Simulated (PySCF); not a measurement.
**VCl3O: electronic structure in real space**

For VCl3O, the scripts below compute its lowest excited states, analyse its density (charges, bond critical points, surface potential), pull one bond apart with RHF, UHF and CASSCF, see where an electron leaves and enters and localise its valence orbitals.

The runs use PySCF 2.14.0; levels as typed in each script, gas phase, geometry from GFN2-xTB.

### Step 1. Starting geometry

SMILES `O=[V](Cl)(Cl)Cl`, 5 atoms, charge 0, spin multiplicity 1.

Bond lengths: O1–V2 1.519 Å, V2–Cl3 2.004 Å, V2–Cl4 2.004 Å, V2–Cl5 2.003 Å. Angles: O1–V2–Cl3 110.2°, O1–V2–Cl4 110.2°, O1–V2–Cl5 110.1°, Cl3–V2–Cl4 108.7°, Cl3–V2–Cl5 108.8°, Cl4–V2–Cl5 108.8°.

Coordinates:

```xyz
5
Cl3OV
O    -0.00388    0.00002   -1.80008
V    -0.00042   -0.00003   -0.28151
Cl    0.96043   -1.61802    0.40852
Cl    0.92223    1.64010    0.40855
Cl   -1.88028   -0.02204    0.41089
```

### Step 2. Excited states (BHandHLYP/def2-svpd)

Input file input.py:

```python
import numpy as np
from pyscf import gto, scf, dft, tdscf
from pyscf.scf import atom_ks, atom_hf
from scipy.linalg import block_diag

def solve(mol, dm0=None, hcore=None):
    mf = (dft.UKS if mol.spin else dft.RKS)(mol, xc='bhandhlyp')
    mf.grids.level = 3
    mf = mf.density_fit(auxbasis='def2-universal-jkfit')
    mf.conv_tol, mf.max_cycle = 1e-8, 80
    if hcore is not None:
        mf.get_hcore = lambda *args: hcore
    mf.kernel(dm0)
    if not mf.converged:
        mf = mf.newton().run(mf.mo_coeff, mf.mo_occ, max_cycle=30)
    assert mf.converged, 'SCF not converged'
    return mf

mol = gto.M(atom='''
O     -0.00388     0.00002    -1.80008
V     -0.00042    -0.00003    -0.28151
Cl     0.96043    -1.61802     0.40852
Cl     0.92223     1.64010     0.40855
Cl    -1.88028    -0.02204     0.41089
''', basis='def2-svpd', charge=0, spin=0, verbose=4)
mf = solve(mol)
td = mf.TDA()
td.nstates, td.singlet, td.conv_tol = 4, True, 1e-5
td.kernel()
td.analyze()
x, y = np.array([p[0] for p in td.xy]), np.array([p[1] + 0 * p[0] for p in td.xy])
f, mu = td.oscillator_strength(), td.transition_dipole()
nto = [td.get_nto(state=i + 1, verbose=4) for i in range(len(td.e))]
# spherically averaged free atoms, for the promolecule
atm = atom_ks.get_atm_nrks(mol, xc='bhandhlyp')
pro = block_diag(*[(atm[a[0]][2] * atm[a[0]][3]) @ atm[a[0]][2].T for a in mol._atom])
np.savez('result.npz', e=td.e, f=f, ok=td.converged, w=[n[0] for n in nto], nto=[n[1] for n in nto], x=x, y=y, c=mf.mo_coeff, occ=mf.mo_occ, eps=mf.mo_energy, pro=pro, mu=mu)
```

Command:

```sh
$ OMP_NUM_THREADS=1 python input.py
```

The log of the run:

```text
[ENV] PYSCF_TMPDIR <dir>
[ENV] PYSCF_MAX_MEMORY 1650
[INPUT] verbose = 4
[INPUT] num. atoms = 5
[INPUT] num. electrons = 82
[INPUT] charge = 0
[INPUT] spin (= nelec alpha-beta = 2S) = 0
[INPUT] symmetry False subgroup None
[INPUT] Mole.unit = angstrom
[INPUT] Symbol           X                Y                Z      unit          X                Y                Z       unit  Magmom
[INPUT]  1 O     -0.003880000000   0.000020000000  -1.800080000000 AA   -0.007332137363   0.000037794522  -3.401658202307 Bohr   0.0
[INPUT]  2 V     -0.000420000000  -0.000030000000  -0.281510000000 AA   -0.000793684972  -0.000056691784  -0.531976801326 Bohr   0.0
[INPUT]  3 Cl     0.960430000000  -1.618020000000   0.408520000000 AA    1.814949661816  -3.057614664069   0.771990916407 Bohr   0.0
[INPUT]  4 Cl     0.922230000000   1.640100000000   0.408550000000 AA    1.742762123858   3.099339816899   0.772047608191 Bohr   0.0
[INPUT]  5 Cl    -1.880280000000  -0.022040000000   0.410890000000 AA   -3.553214237497  -0.041649563785   0.776469567323 Bohr   0.0

nuclear repulsion = 589.065751119089
number of shells = 54
number of NR pGTOs = 244
number of NR cGTOs = 138
basis = def2-svpd
ecp = {}

******** <class 'pyscf.df.df_jk.DFRKS'> ********
method = DFRKS
initial guess = minao
damping factor = 0
level_shift factor = 0
DIIS = <class 'pyscf.scf.diis.CDIIS'>
diis_start_cycle = 1
diis_space = 8
diis_damp = 0
SCF conv_tol = 1e-08
SCF conv_tol_grad = None
SCF max_cycles = 80
direct_scf = False
XC library pyscf.dft.libxc version 7.0.0
    S. Lehtola, C. Steigemann, M. J.T. Oliveira, and M. A.L. Marques.,  SoftwareX 7, 1–5 (2018)
XC functionals = bhandhlyp
    A. D. Becke.,  J. Chem. Phys. 98, 1372 (1993)
    Defined through Gaussian implementation.
radial grids:
    Treutler-Ahlrichs [JCP 102, 346 (1995); DOI:10.1063/1.469408] (M4) radial grids

becke partition: Becke, JCP 88, 2547 (1988); DOI:10.1063/1.454033
pruning grids: <function nwchem_prune at 0x7a792678f600>
grids dens level: 3
symmetrized grids: False
atomic radii adjust function: <function treutler_atomic_radii_adjust at 0x7a792678fba0>
small_rho_cutoff = 0
Set gradient conv threshold to 0.0001
Initial guess from minao.
tot grids = 91632
******** <class 'pyscf.df.df.DF'> ********
auxbasis = def2-universal-jkfit
init E= -2399.79501745866
  HOMO = -0.434394562580967  LUMO = -0.208875622270962  gap/eV = 6.13668
cycle= 1 E= -2399.02380593342  delta_E= 0.771  |g|=  1.1  |ddm|= 3.81
  HOMO = -0.371746303732143  LUMO = -0.270073995224638  gap/eV = 2.76664
cycle= 2 E= -2393.87541053141  delta_E= 5.15  |g|= 5.67  |ddm|= 3.08
  HOMO = -0.368770845155598  LUMO = -0.101039474653716  gap/eV = 7.28534
cycle= 3 E= -2399.2233722941  delta_E= -5.35  |g|= 0.513  |ddm|= 2.35
  HOMO = -0.399712346245061  LUMO = -0.140077597734894  gap/eV = 7.06502
cycle= 4 E= -2399.25471243932  delta_E= -0.0313  |g|= 0.273  |ddm|= 0.403
  HOMO = -0.404887246198615  LUMO = -0.114295650753487  gap/eV = 7.90740
cycle= 5 E= -2399.27009916638  delta_E= -0.0154  |g|= 0.0743  |ddm|= 0.219
  HOMO = -0.400988919236359  LUMO = -0.110428329480272  gap/eV = 7.90656
cycle= 6 E= -2399.2711445339  delta_E= -0.00105  |g|= 0.0167  |ddm|= 0.047
  HOMO = -0.401849205976707  LUMO = -0.11115270430329  gap/eV = 7.91025
cycle= 7 E= -2399.2712125378  delta_E= -6.8e-05  |g|= 0.00328  |ddm|= 0.0165
  HOMO = -0.401986056300484  LUMO = -0.11113166871754  gap/eV = 7.91455
cycle= 8 E= -2399.27121689387  delta_E= -4.36e-06  |g|= 0.00232  |ddm|= 0.00424
  HOMO = -0.401999633149668  LUMO = -0.111058340704607  gap/eV = 7.91692
cycle= 9 E= -2399.27121891532  delta_E= -2.02e-06  |g|= 0.000291  |ddm|= 0.00356
  HOMO = -0.402012787355997  LUMO = -0.11106623199849  gap/eV = 7.91706
cycle= 10 E= -2399.27121899837  delta_E= -8.31e-08  |g|= 7.19e-05  |ddm|= 0.000841
  HOMO = -0.402006796222317  LUMO = -0.111061476750092  gap/eV = 7.91703
cycle= 11 E= -2399.27121900408  delta_E= -5.71e-09  |g|= 5.61e-05  |ddm|= 0.000215
  HOMO = -0.402012512045962  LUMO = -0.111074370083928  gap/eV = 7.91683
Extra cycle  E= -2399.27121900083  delta_E= 3.24e-09  |g|= 0.000156  |ddm|= 0.000122
converged SCF energy = -2399.27121900083

******** <class 'pyscf.tdscf.rks.TDA'> for <class 'pyscf.df.df_jk.DFRKS'> ********
nstates = 4 singlet
deg_eia_thresh = 1.000e-03
wfnsym = None
conv_tol = 1e-05
eigh lindep = 1e-12
eigh level_shift = 0
eigh max_cycle = 100

Excitation energies (eV)
[4.4884853  4.61994649 4.62030836 4.79627825]

** Singlet excitation energies and oscillator strengths **
Excited State   1:      4.48849 eV    276.23 nm  f=0.0000
      39 -> 42        0.48667
      40 -> 43       -0.48213
Excited State   2:      4.61995 eV    268.37 nm  f=0.0006
      39 -> 43       -0.45498
      40 -> 42        0.45639
      41 -> 42        0.23869
Excited State   3:      4.62031 eV    268.35 nm  f=0.0006
      39 -> 42        0.45393
      40 -> 43        0.45994
      41 -> 43       -0.23339
Excited State   4:      4.79628 eV    258.50 nm  f=0.0018
      39 -> 43       -0.48967
      40 -> 42       -0.48701

** Transition electric dipole moments (AU) **
state          X           Y           Z        Dip. S.      Osc.
  1        -0.0001     -0.0003      0.0000      0.0000      0.0000
  2         0.0746     -0.0020     -0.0000      0.0056      0.0006
  3        -0.0019     -0.0755     -0.0000      0.0057      0.0006
  4         0.0005      0.0001     -0.1227      0.0151      0.0018

** Transition velocity dipole moments (imaginary part, AU) **
state          X           Y           Z        Dip. S.      Osc.
  1        -0.0000     -0.0001      0.0000      0.0000      0.0000
  2         0.0084     -0.0002      0.0000      0.0001      0.0003
  3        -0.0002     -0.0083     -0.0000      0.0001      0.0003
  4         0.0000     -0.0000     -0.0134      0.0002      0.0007

** Transition magnetic dipole moments (imaginary part, AU) **
state          X           Y           Z
  1         0.0014     -0.0003     -0.5557
  2         0.0117      0.4530     -0.0003
  3         0.4543     -0.0117      0.0035
  4        -0.0001      0.0015      0.0000
State 1: 4.48849 eV  NTO largest component 0.5002081288185408
    occ-NTO: 0.974331 (MO #39)
    vir-NTO: 0.993182 (MO #42)
State 2: 4.61995 eV  NTO largest component 0.5451746618078617
    occ-NTO: 0.867853 (MO #40) + 0.458161 (MO #41)
    vir-NTO: 0.994488 (MO #42)
State 3: 4.62031 eV  NTO largest component 0.5467223607942424
    occ-NTO: 0.874370 (MO #40) + -0.447334 (MO #41)
    vir-NTO: 0.995020 (MO #43)
State 4: 4.79628 eV  NTO largest component 0.49929879486362316
    occ-NTO: 0.990923 (MO #39)
    vir-NTO: 0.992378 (MO #43)
Spherically averaged atomic KS for {'V', 'O', 'Cl'}

******** <class 'pyscf.scf.atom_ks.AtomSphAverageRKS'> ********
method = AtomSphAverageRKS
initial guess = vsap
damping factor = 0
level_shift factor = 0
diis_start_cycle = 1
diis_space = 12
SCF conv_tol = 1e-09
SCF conv_tol_grad = None
SCF max_cycles = 50
direct_scf = True
direct_scf_tol = 1e-13
XC library pyscf.dft.libxc version 7.0.0
    S. Lehtola, C. Steigemann, M. J.T. Oliveira, and M. A.L. Marques.,  SoftwareX 7, 1–5 (2018)
XC functionals = bhandhlyp
    A. D. Becke.,  J. Chem. Phys. 98, 1372 (1993)
    Defined through Gaussian implementation.
radial grids:
    Treutler-Ahlrichs [JCP 102, 346 (1995); DOI:10.1063/1.469408] (M4) radial grids

becke partition: Becke, JCP 88, 2547 (1988); DOI:10.1063/1.454033
pruning grids: <function nwchem_prune at 0x7a792678f600>
grids dens level: 3
symmetrized grids: False
atomic radii adjust function: <function treutler_atomic_radii_adjust at 0x7a792678fba0>
User specified grid scheme (100, 434)
small_rho_cutoff = 0
Set gradient conv threshold to 3.16228e-05
tot grids = 24752
init E= 514.366473249082
cycle= 1 E= 514.363631906258  delta_E= -0.00284  |g|=    0  |ddm|= 0.147
cycle= 2 E= 514.363373698406  delta_E= -0.000258  |g|=    0  |ddm|= 0.0556
cycle= 3 E= 514.363028834313  delta_E= -0.000345  |g|=    0  |ddm|= 0.0305
cycle= 4 E= 514.363024348983  delta_E= -4.49e-06  |g|=    0  |ddm|= 0.00782
cycle= 5 E= 514.363017870916  delta_E= -6.48e-06  |g|=    0  |ddm|= 0.00405
cycle= 6 E= 514.363017810176  delta_E= -6.07e-08  |g|=    0  |ddm|= 0.000926
cycle= 7 E= 514.3630177212  delta_E= -8.9e-08  |g|=    0  |ddm|= 0.000472
cycle= 8 E= 514.363017720416  delta_E= -7.84e-10  |g|=    0  |ddm|= 0.000106
Extra cycle  E= 514.363017719946  delta_E= -4.7e-10  |g|=    0  |ddm|= 8.31e-05
Atomic HF for atom  O  converged. SCF energy = 514.363017719946

******** <class 'pyscf.scf.atom_ks.AtomSphAverageRKS'> ********
method = AtomSphAverageRKS
initial guess = vsap
damping factor = 0
level_shift factor = 0
diis_start_cycle = 1
diis_space = 12
SCF conv_tol = 1e-09
SCF conv_tol_grad = None
SCF max_cycles = 50
direct_scf = True
direct_scf_tol = 1e-13
XC library pyscf.dft.libxc version 7.0.0
    S. Lehtola, C. Steigemann, M. J.T. Oliveira, and M. A.L. Marques.,  SoftwareX 7, 1–5 (2018)
XC functionals = bhandhlyp
    A. D. Becke.,  J. Chem. Phys. 98, 1372 (1993)
    Defined through Gaussian implementation.
radial grids:
    Treutler-Ahlrichs [JCP 102, 346 (1995); DOI:10.1063/1.469408] (M4) radial grids

becke partition: Becke, JCP 88, 2547 (1988); DOI:10.1063/1.454033
pruning grids: <function nwchem_prune at 0x7a792678f600>
grids dens level: 3
symmetrized grids: False
atomic radii adjust function: <function treutler_atomic_radii_adjust at 0x7a792678fba0>
User specified grid scheme (100, 434)
small_rho_cutoff = 0
Set gradient conv threshold to 3.16228e-05
tot grids = 23144
init E= -354.128555063411
cycle= 1 E= -354.228777888078  delta_E= -0.1  |g|=    0  |ddm|= 2.61
cycle= 2 E= -354.251267460786  delta_E= -0.0225  |g|=    0  |ddm|= 0.691
cycle= 3 E= -354.270578428646  delta_E= -0.0193  |g|=    0  |ddm|= 0.446
cycle= 4 E= -354.271243546604  delta_E= -0.000665  |g|=    0  |ddm|= 0.138
cycle= 5 E= -354.271773549468  delta_E= -0.00053  |g|=    0  |ddm|= 0.0726
cycle= 6 E= -354.271791481907  delta_E= -1.79e-05  |g|=    0  |ddm|= 0.0232
cycle= 7 E= -354.271805489964  delta_E= -1.4e-05  |g|=    0  |ddm|= 0.0118
cycle= 8 E= -354.27180597044  delta_E= -4.8e-07  |g|=    0  |ddm|= 0.00383
cycle= 9 E= -354.271806344478  delta_E= -3.74e-07  |g|=    0  |ddm|= 0.00192
cycle= 10 E= -354.271806357342  delta_E= -1.29e-08  |g|=    0  |ddm|= 0.000628
cycle= 11 E= -354.271806367351  delta_E= -1e-08  |g|=    0  |ddm|= 0.000314
cycle= 12 E= -354.271806367696  delta_E= -3.45e-10  |g|=    0  |ddm|= 0.000103
Extra cycle  E= -354.271806367851  delta_E= -1.55e-10  |g|=    0  |ddm|= 6.92e-05
Atomic HF for atom  V  converged. SCF energy = -354.271806367851

******** <class 'pyscf.scf.atom_ks.AtomSphAverageRKS'> ********
method = AtomSphAverageRKS
initial guess = vsap
damping factor = 0
level_shift factor = 0
diis_start_cycle = 1
diis_space = 12
SCF conv_tol = 1e-09
SCF conv_tol_grad = None
SCF max_cycles = 50
direct_scf = True
direct_scf_tol = 1e-13
XC library pyscf.dft.libxc version 7.0.0
    S. Lehtola, C. Steigemann, M. J.T. Oliveira, and M. A.L. Marques.,  SoftwareX 7, 1–5 (2018)
XC functionals = bhandhlyp
    A. D. Becke.,  J. Chem. Phys. 98, 1372 (1993)
    Defined through Gaussian implementation.
radial grids:
    Treutler-Ahlrichs [JCP 102, 346 (1995); DOI:10.1063/1.469408] (M4) radial grids

becke partition: Becke, JCP 88, 2547 (1988); DOI:10.1063/1.454033
pruning grids: <function nwchem_prune at 0x7a792678f600>
grids dens level: 3
symmetrized grids: False
atomic radii adjust function: <function treutler_atomic_radii_adjust at 0x7a792678fba0>
User specified grid scheme (100, 434)
small_rho_cutoff = 0
Set gradient conv threshold to 3.16228e-05
tot grids = 23744
init E= 129.165604563444
cycle= 1 E= 129.161868173051  delta_E= -0.00374  |g|=    0  |ddm|= 0.166
cycle= 2 E= 129.161661946251  delta_E= -0.000206  |g|=    0  |ddm|= 0.0653
cycle= 3 E= 129.16160995993  delta_E= -5.2e-05  |g|=    0  |ddm|= 0.0312
cycle= 4 E= 129.161595555393  delta_E= -1.44e-05  |g|=    0  |ddm|= 0.0159
cycle= 5 E= 129.161592473887  delta_E= -3.08e-06  |g|=    0  |ddm|= 0.0077
cycle= 6 E= 129.161591615821  delta_E= -8.58e-07  |g|=    0  |ddm|= 0.00386
cycle= 7 E= 129.161591433824  delta_E= -1.82e-07  |g|=    0  |ddm|= 0.00187
cycle= 8 E= 129.161591383126  delta_E= -5.07e-08  |g|=    0  |ddm|= 0.000937
cycle= 9 E= 129.161591372376  delta_E= -1.08e-08  |g|=    0  |ddm|= 0.000456
cycle= 10 E= 129.161591369381  delta_E= -3e-09  |g|=    0  |ddm|= 0.000228
cycle= 11 E= 129.161591368537  delta_E= -8.44e-10  |g|=    0  |ddm|= 6.22e-05
Extra cycle  E= 129.161591368523  delta_E= -1.43e-11  |g|=    0  |ddm|= 1.65e-05
Atomic HF for atom  Cl  converged. SCF energy = 129.161591368523
```

It took 88 s on 1 thread of Intel Xeon 6975P-C (Granite Rapids), shared host; peak memory 0.72 GiB.

The free atoms at the end serve only for the promolecule density; their printed energies are not used.

### Step 3. Analysis of result.npz

TDA singlet states:

```tsv
state	energy (eV)	f	leading pair's weight
S1	4.49	0.000	0.50
S2	4.62	0.001	0.55
S3	4.62	0.001	0.55
S4	4.80	0.002	0.50
```

[end of part 1 of 4]
